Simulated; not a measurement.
# SiO2: interstitial F, part 4 of 4

Aim: put interstitial F into a supercell of SiO2 (I-42d host), relax it, and see where its spin, its levels and any extra charge sit.

DFT PBE, scalar-relativistic, plane waves, PAW. The steps go on from the part before.

## (5) Energy-resolved densities of the defect cell

File input.yaml:

```yaml
crystal:
  lattice:
    - [9.4962, 0.0, 0.0]
    - [0.0, 9.4962, 0.0]
    - [-4.7481, -4.7481, 7.488]
  atoms:
    - { symbol: Si, position: [0.0046287375, 0.0032040086, -0.0081559322] }
    - { symbol: Si, position: [0.0082980176, -0.0172481999, 0.4890449161] }
    - { symbol: Si, position: [0.5001826406, 0.0072390343, 0.5060496385] }
    - { symbol: Si, position: [0.5120471328, 0.0132075902, 0.0111228324] }
    - { symbol: Si, position: [0.0148149192, 0.4851336092, 0.5049574547] }
    - { symbol: Si, position: [-0.0262516958, 0.5072581641, -0.024934308] }
    - { symbol: Si, position: [0.5050661046, 0.5172284881, 0.023479754] }
    - { symbol: Si, position: [0.4864814124, 0.5025830949, 0.5019121992] }
    - { symbol: Si, position: [0.1183535641, 0.3771597553, 0.2304120505] }
    - { symbol: Si, position: [0.1476272258, 0.3445942417, 0.7764318266] }
    - { symbol: Si, position: [0.6039582738, 0.3854105144, 0.7546276142] }
    - { symbol: Si, position: [0.6334706263, 0.3885668627, 0.2769712326] }
    - { symbol: Si, position: [0.1370866462, 0.8619270534, 0.7475109733] }
    - { symbol: Si, position: [0.1222913095, 0.8719249886, 0.2339405951] }
    - { symbol: Si, position: [0.6344323388, 0.8904460608, 0.2620883302] }
    - { symbol: Si, position: [0.6296683838, 0.880374241, 0.7535999722] }
    - { symbol: O, position: [0.304008323, 0.5081760325, 0.3704388687] }
    - { symbol: O, position: [0.3119752392, 0.5076100836, 0.9029891446] }
    - { symbol: O, position: [0.7861842553, 0.5229296224, 0.8813808179], spin: 0.01 }
    - { symbol: O, position: [0.8268021819, 0.5019034919, 0.4256993672], spin: 0.03 }
    - { symbol: O, position: [0.3218406117, 0.9888900752, 0.868069071] }
    - { symbol: O, position: [0.3114045539, 0.9939101009, 0.3679227493] }
    - { symbol: O, position: [0.82647344, 1.0055814611, 0.3855071084] }
    - { symbol: O, position: [0.8173931617, 0.9979834, 0.8591009596] }
    - { symbol: O, position: [0.1272989868, 0.1915087686, 0.1145177696] }
    - { symbol: O, position: [0.1454034056, 0.1665660093, 0.6168285271], spin: 0.15 }
    - { symbol: O, position: [0.6129278831, 0.2007190032, 0.634050102] }
    - { symbol: O, position: [0.6241332028, 0.2059567617, 0.1318142311] }
    - { symbol: O, position: [0.1440172763, 0.6715141644, 0.6403089084], spin: 0.01 }
    - { symbol: O, position: [0.1134705377, 0.6852475092, 0.0953112241] }
    - { symbol: O, position: [0.6250802592, 0.7028194707, 0.1265856729] }
    - { symbol: O, position: [0.6174750473, 0.6872293472, 0.6290815614] }
    - { symbol: O, position: [0.0404294791, 0.3721333318, 0.3420672948], spin: 0.03 }
    - { symbol: O, position: [-0.009255188, 0.3785516654, 0.8084050176], spin: 0.16 }
    - { symbol: O, position: [0.5518345732, 0.3820480596, 0.8856652447] }
    - { symbol: O, position: [0.5517317069, 0.3733235403, 0.3818488244] }
    - { symbol: O, position: [0.071186155, 0.8744380702, 0.8741267025] }
    - { symbol: O, position: [0.05385894, 0.8547607086, 0.3480213245] }
    - { symbol: O, position: [0.5762720955, 0.8925103885, 0.3911538406] }
    - { symbol: O, position: [0.5891818215, 0.8958400788, 0.8991368443] }
    - { symbol: O, position: [-0.0044168897, 0.4346569649, 0.0988510008], spin: 0.02 }
    - { symbol: O, position: [0.0372447648, 0.3836412444, 0.603959909], spin: 0.3 }
    - { symbol: O, position: [0.4732312101, 0.4407321395, 0.6232355687] }
    - { symbol: O, position: [0.5375722477, 0.4820156902, 0.1769163723], spin: 0.01 }
    - { symbol: O, position: [0.0104133972, 0.9094662146, 0.6065032298], spin: 0.01 }
    - { symbol: O, position: [0.0029837994, 0.9480180015, 0.1218561144] }
    - { symbol: O, position: [0.5138841346, 0.9612000538, 0.1444037269] }
    - { symbol: O, position: [0.4991355791, 0.9406167223, 0.6282760761] }
    - { symbol: F, position: [0.2133338969, 0.2723821499, 0.9127205691], spin: 0.06 }
magnetization:
  spin_polarized: true
basis:
  ecutwfc: 420
  fft_grid_basis: typed
kpoints:
  mp_grid: { grid: [2, 2, 2] }
hamiltonian:
  xc: pbe
  pseudopotentials: { kind: paw }
scf:
  occupations: { method: gaussian, width: 0.05 }
  n_extra_bands: 18
output:
  forces: true
  stress: false
  eigenvalues: true
  bader: false
  write_density: false
  volumetric_format: npy
  populations: true
  band_densities:
    - { e_range: [-0.85, -0.24] }
    - { e_range: [0.24, 0.85] }
    - { e_range: [0.22, 0.37] }
  dos:
    e_range: [-30, 8]
    de: 0.02
    method: { smearing: { sigma: 0.03, scheme: gaussian } }
    projected: { site_lists: { F: [F], O: [O], Si: [Si] } }
checkpoint:
  read: start.run
  write: ck
  compress: false
  write_wavefunctions: false
  write_every: 100000
```

Started as:

```console
dft run input.yaml --threads 4 --pin off --max-ram 10240MiB --backend cpu --events-out ev --progress --plain --runs-dir out
```

The program printed, shortened:

```text
Warning: the band count 150 (scf.n_extra_bands) hosts the net moment |M| = 0.7900 μB (N_el = 263) but caps the reachable moment at 2·n_bands − N_el = 37.0000 μB, below the 181 bands that the automatic rule leaves for it — a moment growing past the seed, or the majority channel's smearing [...]
Warning: checkpoint.read: spin seed differs: saved eb53d4e9ad24…, current 43866f39e5b0…; the loaded state replaces the seed-built initial guess (but the starting_ns of a DFT+U solve that opens without the state's occupation matrices), so the run may converge into the producing seed's [...]
Warning: RAYON_NUM_THREADS=4 ignored (pool sized by the plan → 4); use --threads N
[...]
    37      O      6.7854     0.0022
    38      O      6.7867     0.0003
    39      O      6.7861     0.0005
    40      O      6.7758     0.0273
    41      O      6.6127     0.3971
    42      O      6.7827     0.0004
    43      O      6.7816     0.0071
    44      O      6.7781     0.0175
    45      O      6.7854     0.0010
    46      O      6.7865     0.0002
    47      O      6.7863     0.0002
    48      F      7.4671     0.0703
  spilling = 0.013656 (of n_electrons = 263.000000)
--- Band densities, each state counted as filled ---
  window                                       electrons  max residual (eV)  cut levels
  e_range: [-0.85, -0.24]          14.000000 + 14.000000             1.7e-6           0
  e_range: [0.24, 0.85]              0.000000 + 1.000000             8.2e-5           0
  e_range: [0.22, 0.37]              0.000000 + 1.000000             8.2e-5           0
```

It took 12 s on 4 threads of AMD EPYC 9R45 (Zen 5), shared host; peak memory 3.1 GiB.

A state near the Fermi level.

The state is localised: about 85 % lies on the atoms within 3.2 Å of the site, which are 20 % of all atoms; mostly on one O atom 3.1 Å from the site (35 %), two O atoms 2.3 Å from the site (40 % together) and the F atom at the site (under 10 %).
Its character is O 2p (90 %).
The window holds 1 spin-orbital, empty, all of one spin.
The perfect supercell's gap is 6.0 eV at this level.

## (6) The defect with charge -1

input.yaml, as its differences from that of step 5:

```diff
@@ -15,3 +15,3 @@
     - { symbol: Si, position: [0.1183535641, 0.3771597553, 0.2304120505] }
-    - { symbol: Si, position: [0.1476272258, 0.3445942417, 0.7764318266] }
+    - { symbol: Si, position: [0.1476272258, 0.3445942417, 0.7764318266], spin: 0.2 }
     - { symbol: Si, position: [0.6039582738, 0.3854105144, 0.7546276142] }
@@ -23,5 +23,5 @@
     - { symbol: O, position: [0.304008323, 0.5081760325, 0.3704388687] }
-    - { symbol: O, position: [0.3119752392, 0.5076100836, 0.9029891446] }
-    - { symbol: O, position: [0.7861842553, 0.5229296224, 0.8813808179], spin: 0.01 }
-    - { symbol: O, position: [0.8268021819, 0.5019034919, 0.4256993672], spin: 0.03 }
+    - { symbol: O, position: [0.3119752392, 0.5076100836, 0.9029891446], spin: 0.2 }
+    - { symbol: O, position: [0.7861842553, 0.5229296224, 0.8813808179] }
+    - { symbol: O, position: [0.8268021819, 0.5019034919, 0.4256993672] }
     - { symbol: O, position: [0.3218406117, 0.9888900752, 0.868069071] }
@@ -34,3 +34,3 @@
     - { symbol: O, position: [0.6241332028, 0.2059567617, 0.1318142311] }
-    - { symbol: O, position: [0.1440172763, 0.6715141644, 0.6403089084], spin: 0.01 }
+    - { symbol: O, position: [0.1440172763, 0.6715141644, 0.6403089084] }
     - { symbol: O, position: [0.1134705377, 0.6852475092, 0.0953112241] }
@@ -38,3 +38,3 @@
     - { symbol: O, position: [0.6174750473, 0.6872293472, 0.6290815614] }
-    - { symbol: O, position: [0.0404294791, 0.3721333318, 0.3420672948], spin: 0.03 }
+    - { symbol: O, position: [0.0404294791, 0.3721333318, 0.3420672948] }
     - { symbol: O, position: [-0.009255188, 0.3785516654, 0.8084050176], spin: 0.16 }
@@ -46,7 +46,7 @@
     - { symbol: O, position: [0.5891818215, 0.8958400788, 0.8991368443] }
-    - { symbol: O, position: [-0.0044168897, 0.4346569649, 0.0988510008], spin: 0.02 }
+    - { symbol: O, position: [-0.0044168897, 0.4346569649, 0.0988510008] }
     - { symbol: O, position: [0.0372447648, 0.3836412444, 0.603959909], spin: 0.3 }
     - { symbol: O, position: [0.4732312101, 0.4407321395, 0.6232355687] }
-    - { symbol: O, position: [0.5375722477, 0.4820156902, 0.1769163723], spin: 0.01 }
-    - { symbol: O, position: [0.0104133972, 0.9094662146, 0.6065032298], spin: 0.01 }
+    - { symbol: O, position: [0.5375722477, 0.4820156902, 0.1769163723] }
+    - { symbol: O, position: [0.0104133972, 0.9094662146, 0.6065032298] }
     - { symbol: O, position: [0.0029837994, 0.9480180015, 0.1218561144] }
@@ -57,2 +57,3 @@
   spin_polarized: true
+total_charge: -1
 basis:
@@ -67,3 +68,2 @@
   occupations: { method: gaussian, width: 0.05 }
-  n_extra_bands: 18
 output:
@@ -72,20 +72,5 @@
   eigenvalues: true
-  bader: false
-  write_density: false
+  bader: true
+  write_density: true
   volumetric_format: npy
   populations: true
-  band_densities:
-    - { e_range: [-0.85, -0.24] }
-    - { e_range: [0.24, 0.85] }
-    - { e_range: [0.22, 0.37] }
-  dos:
-    e_range: [-30, 8]
-    de: 0.02
-    method: { smearing: { sigma: 0.03, scheme: gaussian } }
-    projected: { site_lists: { F: [F], O: [O], Si: [Si] } }
-checkpoint:
-  read: start.run
-  write: ck
-  compress: false
-  write_wavefunctions: false
-  write_every: 100000
```

Started as:

```console
dft run input.yaml --threads 4 --pin off --max-ram 10240MiB --backend cpu --events-out ev --progress --plain --runs-dir out
```

The program printed, shortened:

```text
Warning: RAYON_NUM_THREADS=4 ignored (pool sized by the plan → 4); use --threads N
[...]
[... 5 set-up lines as earlier in the session ...]
[...]
Crystal: 49 atoms, lattice volume = 675.251 Å³
Basis set: ecut = 420 eV, 13185 PW (Γ), exchange–correlation on 128×128×144 points (8 copies of the dense FFT grid, shifted against one another)
[...]
WARN: the starting moments were not kept: the SCF closed with an absolute magnetisation of 1.3e-5 μB, where they sum to 1.07 μB in size (6 sites). That is at most 0.1 of that sum. Measured as dr2_m measures the in/out step, that magnetisation stands 2.5e-11 eV from none, at or under the [...]
    35      O     -1.6453     0.0055     0.0000
    36      O     -1.6485     0.0054     0.0000
    37      O     -1.6541     0.0054     0.0000
    38      O     -1.6493     0.0054     0.0000
    39      O     -1.6486     0.0054     0.0000
    40      O     -1.6581     0.0053     0.0000
    41      O     -1.6116     0.0049     0.0000
    42      O     -1.6440     0.0055     0.0000
    43      O     -1.6507     0.0050     0.0000
    44      O     -1.6537     0.0054     0.0000
    45      O     -1.6472     0.0055     0.0000
    46      O     -1.6501     0.0054     0.0000
    47      O     -1.6463     0.0055     0.0000
    48      F     -0.8764     0.0019     0.0000
  estimated error of the sums over rays = 5.9e-4 e
```

Wall time 99 s (4 threads of AMD EPYC 9R45 (Zen 5), shared host); peak memory 3.4 GiB.

## (7) What came out

The summary covers parts 1 to 4.

| quantity | value |
| --- | --- |
| gap of the perfect supercell on its mesh | 6.04 eV |
| neutral defect | moment 1.00 μB, largest force 0.03 eV/Å |
| charge -1 | moment 0.00 μB, largest force 3.66 eV/Å |

What this shows: The supercell carries 1.0 μB. The unpaired spin is localised: about 85 % lies on the atoms within 3.2 Å of the site, which are 20 % of all atoms; mostly on one O atom 3.1 Å from the site (40 %), two O atoms 2.3 Å from the site (40 % together) and the F atom at the site (under 10 %). The state is localised: about 85 % lies on the atoms within 3.2 Å of the site, which are 20 % of all atoms; mostly on one O atom 3.1 Å from the site (35 %), two O atoms 2.3 Å from the site (40 % together) and the F atom at the site (under 10 %). Its character is O 2p (90 %). In a cell this small the defect feels its images, so levels broaden into bands. A semilocal functional narrows the host's gap and tends to spread defect states.
